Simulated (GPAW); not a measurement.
MgSi:

```xyz
2
Lattice="2.9084 0.0000 0.0000 0.0000 2.9084 0.0000 0.0000 0.0000 4.1034" Properties=species:S:1:pos:R:3 pbc="T T T"
Si    1.4542    1.4542    2.0517
Mg    0.0000    0.0000    0.0000
```

The cell comes from a database or a generator and needn't be the stable form of this composition.

* Program: GPAW 26.7.0
* Task: relaxation of cell and atoms
* Functional: revPBE
* Dispersion: D3
* Potentials or basis: the program's PAW data sets (release 1.2.1) made for this functional
* Cutoff: 800 eV
* Basis: pw
* k mesh: 7 × 7 × 5
* Occupations: fermi-dirac, width 0.05 eV
* Spin: no spin polarisation

At the start: pressure -2.7 GPa; volume 17.35 Å³/atom.

Task: How do energy, volume and symmetry change on relaxing?

Result: Over 6 steps the energy falls by 12.0 meV/atom and the volume is 16.49 Å³/atom (-5.0 %); space group P4/mmm (No. 123, to 0.05 Å).

Step by step:
```tsv
step	energy change (eV)	largest force (eV/Å)	pressure (GPa)	volume (Å³)
1	0.0000	0.0000	-2.68	34.71
2	-0.0056	0.0000	-2.41	34.49
3	-0.0226	0.0000	0.54	32.69
4	-0.0240	0.0000	-0.17	33.07
5	-0.0240	0.0000	-0.11	33.04
6	-0.0241	0.0000	-0.01	32.99
```

Final structure:
```
CELL_PARAMETERS angstrom
2.83678 0.00000 0.00000
0.00000 2.83678 0.00000
0.00000 0.00000 4.09904
ATOMIC_POSITIONS crystal
Si 0.50000 0.50000 0.50000
Mg 0.00000 0.00000 0.00000
```

Caveat: the real-space grid changes only in steps as the cell moves; pairwise dispersion overbinds metals, which lowers pressure and volume.

Cost: the revPBE+D3 cell relaxation behind this (2 atoms in its input) needed 43 s on one thread of Arm Neoverse V2. The host was shared with other jobs.
